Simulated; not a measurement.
# SrTiO3: stress in a strained cell

Aim: deform SrTiO3 (zz strain of -3 %) and compute stress, forces and field gradients with LAPW, PAW and all-electron datasets made for the crystal.

Method: DFT PBEsol, scalar-relativistic.

## Step 1: The structure to begin with

Symmetry: Pm-3m, No. 221, cubic system. The conventional cell has a = 3.905 Å, b = 3.905 Å, c = 3.905 Å, α = 90.00°, β = 90.00°, γ = 90.00°. Sr (site symmetry m-3m) has 12 O at 2.76 Å as nearest neighbours. Around Ti (site symmetry m-3m) lie 6 O at 1.95 Å. O (site symmetry 4/mmm) has 2 Ti at 1.95 Å and 4 Sr at 2.76 Å as nearest neighbours.

Coordinates:

```xyz
5
Lattice="3.9050 0.0000 0.0000 0.0000 3.9050 0.0000 0.0000 0.0000 3.9050" Properties=species:S:1:pos:R:3 pbc="T T T"
Sr    0.0000    0.0000    0.0000
Ti    1.9525    1.9525    1.9525
O     0.0000    1.9525    1.9525
O     1.9525    0.0000    1.9525
O     1.9525    1.9525    0.0000
```

Atoms are numbered in the order of the input: Sr1, Ti2, O3, O4, O5.

## Step 2: The deformed structure

Space group Pm-3m before, P4/mmm after.

## Step 3: All-electron LAPW

input.yaml reads:

```yaml
crystal:
  lattice:
    - [3.905, 0.0, 0.0]
    - [0.0, 3.905, 0.0]
    - [0.0, 0.0, 3.78785]
  atoms:
    - { symbol: Sr, position: [0.0, 0.0, 0.0] }
    - { symbol: Ti, position: [0.5, 0.5, 0.5] }
    - { symbol: O, position: [0.0, 0.5, 0.5] }
    - { symbol: O, position: [0.5, 0.0, 0.5] }
    - { symbol: O, position: [0.5, 0.5, 0.0] }
kpoints:
  mp_grid: { grid: [7, 7, 7] }
  band_path:
    path:
      - [0.0, 0.0, 0.0]
      - [0.0, 0.5, 0.0]
      - [0.5, 0.5, 0.0]
      - [0.0, 0.0, 0.0]
      - [0.0, 0.0, 0.5]
      - [0.0, 0.5, 0.5]
      - [0.5, 0.5, 0.5]
      - [0.0, 0.0, 0.5]
      - [0.0, 0.5, 0.0]
    npoints: 5
scf:
  occupations: { method: fermi_dirac, width: 0.05 }
hamiltonian:
  xc: pbesol
  pseudopotentials: { kind: all_electron, lapw: { basis_error: 0.001 } }
output:
  forces: true
  stress: true
  eigenvalues: true
```

On the command line:

```console
dft run input.yaml --threads 2 --pin off --max-ram 8192MiB --backend cpu --events-out ev --progress --plain --runs-dir out
```

What it wrote, shortened:

```text
LAPW: plane waves up to 10.646 Å⁻¹, error target 1.0e-3 eV per atom; small_component_spin mean_spin; O in spheres of 0.883 Å, 8 of its electrons in bands, Dirac shells []; Ti in spheres of 1.011 Å, 20 of its electrons in bands, Dirac shells []; Sr in spheres of 1.020 Å, 28 of its [...]
Pseudopotentials: kind: all_electron
Pseudopotential: Sr, LAPW, valence charge 28, Koelling and Harmon's equation, gaussian nucleus
Pseudopotential: Ti, LAPW, valence charge 20, Koelling and Harmon's equation, gaussian nucleus
Pseudopotential: O, LAPW, valence charge 8, Koelling and Harmon's equation, gaussian nucleus
Functional definition: PBEsol
[...]
Crystal: 5 atoms, lattice volume = 57.761 Å³
Basis set: ecut = 431.7905574642738 eV, 1205 PW (Γ), exchange–correlation at level 2
Bands: 44, of which v1, the nominal top of the filled ones, is band 36 counted from 1 (35 counted from 0)
Symmetry: 16 space group operations
Space group: P4/mmm (ITA 123), of the structure as read, at distance tolerance 3.9e-5 Å
k-points: 40 of 343
[...]
SCF iter   1: F=—  HF=-115814.397792 eV  |F-HF|=—  |Δ(HF+E_count)|=         —  Δρ=1.40e-1  dr2=1.25e1  ethr=1.74e-2  ⟨swp⟩=2.0  Hψ=11028  notcnv=0
[...]
the basis was enlarged: its passes take 2.0 MiB over the memory plan, 2 of 2 planned eigensolver slots
[...]
SCF iter  12: F=-115808.629886 eV  HF=-115808.629886 eV  |F-HF|=5.25e-8  |Δ(HF+E_count)|=   6.09e-8  Δρ=8.87e-6  dr2=8.39e-8  ethr=4.02e-10  ⟨swp⟩=3.0  Hψ=5276  notcnv=0
[...]
the search or the solves at the SCF's close seem to have found levels that the self-consistency loop had missed (the run counts 1). By its estimate they hold under 1e-12 electrons; where the run keeps them, the occupations were computed again with them
NSCF: frozen V_eff on 41 k-points
SCF converged after 12 iterations
Free energy (F): -115808.629886 eV
[...]
E sigma→0 (E₀):  -115808.629886 eV
Fermi energy:    12.237797 eV
[...]
--- Forces (eV/Å), atoms counted from 1 ---
  atom   1  Sr     0.00000000     0.00000000     0.00000000
  atom   2  Ti     0.00000000    -0.00000000    -0.00000000
  atom   3  O      0.00000000     0.00000000     0.00000000
  atom   4  O      0.00000000    -0.00000000    -0.00000000
  atom   5  O      0.00000000    -0.00000000    -0.00000000
[...]
--- Stress (GPa, compression-positive) ---
        1.246268       0.000000       0.000000
        0.000000       1.246268       0.000000
        0.000000       0.000000       9.807011
  P = ⅓ Tr σ = 4.0998 GPa (40.998 kbar)
--- Band table (eV; the first three rows and the last of 40) ---
[...]
```

It took 36 s on 2 threads of Arm Neoverse V2, shared host; peak memory 0.61 GiB.

Read from it: pressure 4.10 GPa; gap 1.83 eV, indirect from A to Γ.

## Step 4: Frozen-core PAW

input.yaml reads:

```yaml
crystal:
  lattice:
    - [3.905, 0.0, 0.0]
    - [0.0, 3.905, 0.0]
    - [0.0, 0.0, 3.78785]
  atoms:
    - { symbol: Sr, position: [0.0, 0.0, 0.0] }
    - { symbol: Ti, position: [0.5, 0.5, 0.5] }
    - { symbol: O, position: [0.0, 0.5, 0.5] }
    - { symbol: O, position: [0.5, 0.0, 0.5] }
    - { symbol: O, position: [0.5, 0.5, 0.0] }
kpoints:
  mp_grid: { grid: [7, 7, 7] }
scf:
  occupations: { method: fermi_dirac, width: 0.05 }
hamiltonian:
  xc: pbesol
  pseudopotentials: { kind: paw }
output:
  forces: true
  stress: true
  eigenvalues: true
  efg: { contact_densities: true }
  write_density: true
  write_potential: true
  elf: true
  volumetric_format: npy
```

On the command line:

```console
dft run input.yaml --threads 2 --pin off --max-ram 8192MiB --backend cpu --events-out ev --progress --plain --runs-dir out
```

What it wrote, shortened:

```text
Sr: output.efg is read without spin–orbit coupling, which moves field gradients at and beside such atoms by some per cent and up to a factor of two; PAW files take it under magnetization.noncollinear and magnetization.spin_orbit
[...]
Pseudopotentials: kind: paw
Pseudopotential: Sr, paw, valence charge 10, recommended cutoff 420 eV (normal)
Pseudopotential: Ti, paw, valence charge 12, recommended cutoff 420 eV (normal)
Pseudopotential: O, paw, valence charge 6, recommended cutoff 420 eV (normal)
Functional definition: PBEsol
[...]
Crystal: 5 atoms, lattice volume = 57.761 Å³
Basis set: ecut = 420 eV, 1141 PW (Γ), exchange–correlation on 54×54×54 points (8 copies of the dense FFT grid, shifted against one another)
Bands: 25, of which v1, the nominal top of the filled ones, is band 20 counted from 1 (19 counted from 0)
Symmetry: 16 space group operations
[...]
--- Stress (GPa, compression-positive) ---
        1.261760       0.000000       0.000000
        0.000000       1.261760       0.000000
        0.000000       0.000000       9.845044
  P = ⅓ Tr σ = 4.1229 GPa (41.229 kbar)
--- PAW observables at the nuclei: V_zz in 10²¹ V/m², potentials from the cell's mean, atoms counted from 1 ---
  atom   1  Sr V_zz =    -0.312523   η = 0.0000   by run symmetry: allowed
            electrostatic potential = -5513.136942 V   contact ρ = 400379.139769 e/Å³
  atom   2  Ti V_zz =    -3.286292   η = 0.0000   by run symmetry: allowed
            electrostatic potential = -2529.684442 V   contact ρ = 56646.559775 e/Å³
  atom   3  O  V_zz =    +1.220090   η = 0.8243   by run symmetry: allowed
            electrostatic potential = -626.624815 V   contact ρ = 2143.414948 e/Å³
[...]
            electrostatic potential = -626.624815 V   contact ρ = 2143.414948 e/Å³
[...]
            electrostatic potential = -626.615734 V   contact ρ = 2143.611658 e/Å³
--- Band table (eV; the first three rows and the last of 40) ---
[... band rows left out ...]
[...]
```

Wall time 3.1 s (2 threads of Arm Neoverse V2, shared host); peak memory 0.4 GiB.

This run gives: pressure 4.12 GPa; gap on the k mesh 1.92 eV (an odd mesh misses the zone boundary); Vzz Sr1 -0.31 (η = 0.00), Ti2 -3.29 (η = 0.00), O3 1.22 (η = 0.82), O5 -0.13 (η = 0.00) (10²¹ V/m²).

Density in a lattice plane of the grid's cell (edges 3.90 and 3.79 Å, at 0.500 of the third edge), which holds Ti and O.

Ten even steps from ' ' (0.04 e/Å³) to '@' (9.94 e/Å³):
```
                ..::==******==::..              
                  ..--======--..                
                  ....::::::....                
                      ......                    
                                                
                    ..........                  
::::....          ..::--==--::..          ....::
====--....      ..--++**##**++--..      ....--==
****==::..      ::==##%%@@%%##==::      ..::==**
##**++--..    ..::++##@@@@@@##++::..    ..--++**
****==::..      ::==##%%@@%%##==::      ..::==**
====--....      ..--++**##**++--..      ....--==
::::....          ..::--==--::..          ....::
                    ..........                  
                                                
                      ......                    
                  ....::::::....                
                  ..--======--..                
                ..::==******==::..              
                ..--++######++--..              
```
Columns run along the first of these edges and rows up along the second, over one cell in 24 and 20 even steps from the bottom left corner. Atoms in the plane (fractional): Ti at (0.50, 0.50), O at (0.00, 0.50), O at (0.50, 0.00).

ELF in the same plane.

Ten even steps from ' ' (0.00) to '@' (0.82):
```
        ..--##%%@@@@%%**++**%%@@@@%%##--..      
        ..::++%%@@@@@@@@%%@@@@@@@@%%++::..      
......    ..--**%%@@@@@@@@@@@@@@%%**--..    ....
====--::......--==++**********++==--......::--==
####**++--........::::------::::........--++**##
@@@@%%##++--..  ..::--======--::..  ..--++##%%@@
@@@@@@@@##==....::==**######**==::....==##@@@@@@
%%%%@@@@%%++::::==**##**++**##**==::::++%%@@@@%%
++**%%@@@@**::--**##++::..::++##**--::**@@@@%%**
--++##@@@@**::--**##==..  ..==##**--::**@@@@##++
++**%%@@@@**::--**##++::..::++##**--::**@@@@%%**
%%%%@@@@%%++::::==**##**++**##**==::::++%%@@@@%%
@@@@@@@@##==....::==**######**==::....==##@@@@@@
@@@@%%##++--..  ..::--======--::..  ..--++##%%@@
####**++--........::::------::::........--++**##
====--::......--==++**********++==--......::--==
......    ..--**%%@@@@@@@@@@@@@@%%**--..    ....
        ..::++%%@@@@@@@@%%@@@@@@@@%%++::..      
        ..--##%%@@@@%%**++**%%@@@@%%##--..      
        ::==##@@@@@@##==::==##@@@@@@##==::      
```
Columns run along the first of these edges and rows up along the second, over one cell in 24 and 20 even steps from the bottom left corner. Atoms in the plane (fractional): Ti at (0.50, 0.50), O at (0.00, 0.50), O at (0.50, 0.00).

Both are smooth fields of the valence electrons: close to the nuclei they are not physical.

Outside the cores ELF peaks at 0.83 in the shell around O, 0.6 Å from O; 0.83 beside O, off the lines to its neighbours, 0.7 Å from O.

## Step 5: Datasets made for this crystal

Changes to input.yaml since step 4:

```diff
@@ -17,3 +17,3 @@
   xc: pbesol
-  pseudopotentials: { kind: paw }
+  pseudopotentials: { kind: all_electron, datasets: crystal }
 output:
@@ -23,5 +23 @@
   efg: { contact_densities: true }
-  write_density: true
-  write_potential: true
-  elf: true
-  volumetric_format: npy
```

On the command line:

```console
dft run input.yaml --threads 2 --pin off --max-ram 8192MiB --backend cpu --events-out ev --progress --plain --runs-dir out
```

What it wrote, shortened:

```text
[...]
Sr: output.efg is read without spin–orbit coupling, which moves field gradients at and beside such atoms by some per cent and up to a factor of two; PAW files take it under magnetization.noncollinear and magnetization.spin_orbit
[...]
Pseudopotentials: kind: all_electron
Pseudopotential: Sr, paw, valence charge 10, recommended cutoff 560 eV (normal), Koelling and Harmon's equation, gaussian nucleus
Pseudopotential: Ti, paw, valence charge 12, recommended cutoff 560 eV (normal), Koelling and Harmon's equation, gaussian nucleus
Pseudopotential: O, paw, valence charge 6, recommended cutoff 560 eV (normal), Koelling and Harmon's equation, gaussian nucleus
Functional definition: PBEsol
[...]
Crystal: 5 atoms, lattice volume = 57.761 Å³
Basis set: ecut = 560 eV, 1743 PW (Γ), exchange–correlation on 64×64×60 points (8 copies of the dense FFT grid, shifted against one another)
[...]
--- Stress (GPa, compression-positive) ---
        1.245333       0.000000       0.000000
        0.000000       1.245333       0.000000
        0.000000       0.000000       9.807163
  P = ⅓ Tr σ = 4.0993 GPa (40.993 kbar)
--- PAW observables at the nuclei: V_zz in 10²¹ V/m², potentials from the cell's mean, atoms counted from 1 ---
  atom   1  Sr V_zz =    -0.308510   η = 0.0000   by run symmetry: allowed
            electrostatic potential = -5511.241215 V   contact ρ = 400445.420004 e/Å³
  atom   2  Ti V_zz =    -3.273292   η = 0.0000   by run symmetry: allowed
            electrostatic potential = -2528.051648 V   contact ρ = 56693.517694 e/Å³
  atom   3  O  V_zz =    +1.146772   η = 0.8643   by run symmetry: allowed
            electrostatic potential = -625.837438 V   contact ρ = 2143.935609 e/Å³
[...]
            electrostatic potential = -625.837438 V   contact ρ = 2143.935609 e/Å³
[...]
            electrostatic potential = -625.814740 V   contact ρ = 2144.132157 e/Å³
--- Band table (eV; the first three rows and the last of 40) ---
[... band rows left out ...]
[...]
```

Wall time 11 s (2 threads of Arm Neoverse V2, shared host); peak memory 0.79 GiB.

This run gives: pressure 4.10 GPa; gap on the k mesh 1.91 eV (an odd mesh misses the zone boundary); Vzz Sr1 -0.31 (η = 0.00), Ti2 -3.27 (η = 0.00), O3 1.15 (η = 0.86), O5 -0.18 (η = 0.00) (10²¹ V/m²).

## Step 6: Side by side

Stress (GPa, compression positive):

| method | xx | yy | zz | yz | xz | xy |
| --- | --- | --- | --- | --- | --- | --- |
| LAPW | 1.25 | 1.25 | 9.81 | 0.00 | 0.00 | 0.00 |
| PAW | 1.26 | 1.26 | 9.85 | 0.00 | 0.00 | 0.00 |
| crystal datasets | 1.25 | 1.25 | 9.81 | 0.00 | 0.00 | 0.00 |

```
          method  pressure (GPa)  gap on the k mesh (eV)  Vzz Sr1 (10²¹ V/m²)  Vzz Ti2 (10²¹ V/m²)  Vzz O3 (10²¹ V/m²)  SCF cycles, all passes
            LAPW            4.10                    1.91                    –                    –                   –                      12
             PAW            4.12                    1.92                -0.31                -3.29                1.22                       6
crystal datasets            4.10                    1.91                -0.31                -3.27                1.15                      11
```

## Step 7: What came out

| quantity | value |
| --- | --- |
| pressure | LAPW 4.10, PAW 4.12, crystal datasets 4.10 GPa |
| largest shear or deviatoric stress (LAPW) | 5.71 GPa |

The largest part of the stress beyond the pressure is 5.71 GPa in size, in the zz component; the atoms are carried along and not relaxed. No run of the undeformed cell stands beside it, so the pressure holds what the given cell had before the change. PAW: stress within 0.04 GPa of LAPW. Crystal datasets: stress within 0.01 GPa of LAPW.
